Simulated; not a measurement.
# Li (P6_3/mmc): relaxation followed by a look at the electronic structure from a Python script

Aim: a relaxation followed by a look at the electronic structure, for Li (P6_3/mmc), run from a script.

This is Li in the hcp structure; at room conditions it is bcc.

Computed with the Python package of the program. The levels of theory stand in the script.

## Step 1: Starting point

Symmetry: P6_3/mmc, No. 194, hexagonal system. The conventional cell has a = 3.111 Å, b = 3.111 Å, c = 5.093 Å, α = 90.00°, β = 90.00°, γ = 120.00°. Li (site symmetry -6m2) is surrounded by 12 Li at 3.11 to 3.12 Å.

No structure file is read: the coordinates are typed or built in the script.

## Step 2: The code

Contents of pipeline_li.py:

```python
"""From the given cell of Li to a relaxed cell, its gap and its density of states."""

import warnings

import dft as az
from ase import Atoms
import numpy as np


def count_gap(report):
    # lowest empty less highest filled band, counting bands; zero where they overlap
    return max(report.get("gap_by_band_count_ev") or 0.0, 0.0)


def configured(crystal, spacing):
    return (
        crystal.calculation()
        .scf(algorithm="direct_min", self_checks="low")
        .basis(23 * az.Ry)
        .pseudopotentials("paw")
        .occupations(az.OccupationsMethod.FERMI_DIRAC)
        .functional(az.Functional.R2SCAN, dispersion="d4")
        .kpoints(spacing=spacing)
    )

warnings.simplefilter("ignore", az.DeckWarning)

atoms = Atoms(
    ["Li", "Li"],
    scaled_positions=[
        [1 / 3, 2 / 3, 0.25],
        [2 / 3, 1 / 3, 0.75],
    ],
    cell=[
        [3.111, 0.0, 0.0],
        [-1.5555, 2.694205, 0.0],
        [0.0, 0.0, 5.093],
    ],
    pbc=True,
)
crystal = az.Crystal.from_ase(atoms)

relaxed = configured(crystal, 0.3).relax(cell=True, force_tolerance=0.01, max_steps=40).checkpoint(write="relax.run", compress=False).run(threads=1, pin="off")
cell = np.asarray(relaxed.lattice.cell_ang)
print("relaxed edges (A):", np.linalg.norm(cell, axis=1).round(4), " volume:", round(abs(np.linalg.det(cell)), 3), "A^3")
for site in relaxed.lattice.sites:
    print(" ", site.symbol, np.round(site.position_frac, 4) + 0.0)

final = az.Crystal.from_checkpoint("relax.run")
outcome = configured(final, 0.22).functional("lda").stress().band_table().density_of_states(energy_step=0.05).run(threads=1, pin="off")
data = outcome.report
dos = outcome.density_of_states()
print(f"pressure at the relaxed cell {np.trace(data['stress_gpa']) / 3:.3f} GPa, gap by band count {count_gap(data):.3f} eV")
if count_gap(data) == 0:
    print("states/eV at the Fermi level:", round(float(np.interp(dos.fermi_ev, dos.energies_ev, dos.spin_summed_g_bin_mean_per_ev)), 3))
```

## Step 3: The calls as engine input

The engine receives this input (first run):

```yaml
crystal:
  lattice:
    - [3.111, 0.0, 0.0]
    - [-1.5555, 2.694205, 0.0]
    - [0.0, 0.0, 5.093]
  atoms:
    - { symbol: Li, position: [0.3333333333333333, 0.6666666666666666, 0.25] }
    - { symbol: Li, position: [0.6666666666666666, 0.3333333333333333, 0.75] }
basis:
  ecutwfc: 312.930941828862
kpoints:
  mp_grid:
    kspacing: 0.3
hamiltonian:
  xc: r2scan
  dispersion: d4
  pseudopotentials:
    kind: paw
scf:
  algorithm: direct_min
  self_checks: low
  occupations:
    method: fermi_dirac
relax:
  f_tol: 0.01
  max_steps: 40
  cell: {}
checkpoint:
  write: relax.run
  compress: false
```

## Step 4: Launch

Launch:

```bash
> python pipeline_li.py
```

Standard output:

```text
relaxed edges (A): [3.118  3.118  4.9727]  volume: 41.869 A^3
  Li [0.3333 0.6667 0.25  ]
  Li [0.6667 0.3333 0.75  ]
pressure at the relaxed cell -1.371 GPa, gap by band count 0.000 eV
states/eV at the Fermi level: 1.136
```

Run time: 6.1 s. Hardware: 1 thread of Arm Neoverse V2, shared host; peak memory 0.37 GiB.

## Step 5: Inputs of later runs

The engine's inputs for the other runs:

Run 2, against run 1:

```diff
@@ -3,3 +3,3 @@
-    - [3.111, 0.0, 0.0]
-    - [-1.5555, 2.694205, 0.0]
-    - [0.0, 0.0, 5.093]
+    - [3.1180477271945657, -7.314664885729637e-33, -9.143331107162046e-34]
+    - [-1.5590238635972828, 2.7003085419628254, -2.85179414705788e-34]
+    - [-1.4968494245637647e-33, -1.4032963355285295e-33, 4.972701466309237]
@@ -13 +13 @@
-    kspacing: 0.3
+    kspacing: 0.22
@@ -15 +15 @@
-  xc: r2scan
+  xc: lda
@@ -24,7 +24,5 @@
-relax:
-  f_tol: 0.01
-  max_steps: 40
-  cell: {}
-checkpoint:
-  write: relax.run
-  compress: false
+output:
+  dos:
+    de: 0.05
+  stress: true
+  eigenvalues: true
```

## Step 6: The engine's runs

The 2 runs, in the order started:

| run | kind of run | k spacing | functional | energy (eV/atom) | final volume (Å³/atom) | pressure (GPa) | SCF cycles in all | CPU time (s) |
| --- | --- | --- | --- | --- | --- | --- | --- | --- |
| 1 | relaxation | 0.3 | r2scan | -205.1424 | 20.93 | 0.00 | 14 | 4.3 |
| 2 | single point | 0.22 | lda | -201.6576 | 20.93 | -1.37 | 4 | 1.1 |

Energies are free energies F = E - TS of the smeared occupations. Totals under unlike functionals or potentials can't be compared directly.

## Step 7: Path of the relaxation of run 1

Step by step:

| step | E - E(step 1) (eV/cell) | largest force component (eV/Å) | pressure (GPa) | volume (Å³) |
| --- | --- | --- | --- | --- |
| 1 | 0.0000 | 0.0000 | -0.24 | 42.69 |
| 2 | -0.0018 | 0.0000 | -0.11 | 42.29 |
| 3 | -0.0029 | 0.0000 | 0.02 | 41.87 |
| 4 | -0.0022 | 0.0000 | 0.00 | 41.87 |

Step 1 is the start. Step 4 repeats the geometry before it on a plane-wave basis chosen anew for that cell, so its energy need not be comparable with the rows above. The cutoff lies under the recommended one, as the log warns, so the cell and pressures carry a basis error.

|  | before | after | change |
| --- | --- | --- | --- |
| a (Å) | 3.111 | 3.118 | +0.2 % |
| b (Å) | 3.111 | 3.118 | +0.2 % |
| c (Å) | 5.093 | 4.973 | -2.4 % |
| volume (Å³/atom) | 21.34 | 20.93 | -1.9 % |
| shortest distance (Å) | 3.111 | 3.070 | -1.3 % |
| space group (0.01 Å) | P6_3/mmc | P6_3/mmc | same |

Forces and stress were held to the start's 24 operations: a distortion of lower symmetry was not tested.

## Step 8: The density of states that the run wrote

From dos.tsv among the run's results (run 2), states per cell in windows of 2 eV from the Fermi level (on a coarse mesh the curve is spiky, and it ends where the bands solved end):

| from | to | states |
| --- | --- | --- |
| -10 | -8 | 0.00 |
| -8 | -6 | 0.00 |
| -6 | -4 | 0.00 |
| -4 | -2 | 0.50 |
| -2 | 0 | 1.50 |
| 0 | 2 | 1.85 |
| 2 | 4 | 1.37 |
| 4 | 6 | 1.85 |
| 6 | 8 | 1.80 |

## Step 9: Outcome

```
                                 quantity                                       value
                            runs compared                                           2
           relaxed edges (A) (as printed)  [3.118  3.118  4.9727]  volume: 41.869 A^3
states/eV at the Fermi level (as printed)                                       1.136
```

**Reading.** Runs 1, 2: each has a cutoff far under the recommended one, so what rests on them isn't a property of the system. Caveats:
- The cutoff lies under the one recommended for these potentials.
- The dispersion term runs with damping parameters of another functional.
- An absolute Fermi energy rests on an arbitrary zero of the periodic potential and has no direct meaning.
- These metals are very soft, so angles and axial ratios aren't settled by this mesh and stress tolerance.
- This isn't the structure that Li takes at ambient conditions.
- Levels are Kohn-Sham eigenvalues on this mesh.
- Where the second run takes another functional or mesh than the relaxation, its pressure isn't zero; pressure is positive in compression.
- The computed bands are complete only to about 5.6 eV above the Fermi level; beyond that the density of states is undercounted.
- The script silences the program's warnings, which a real study should read.
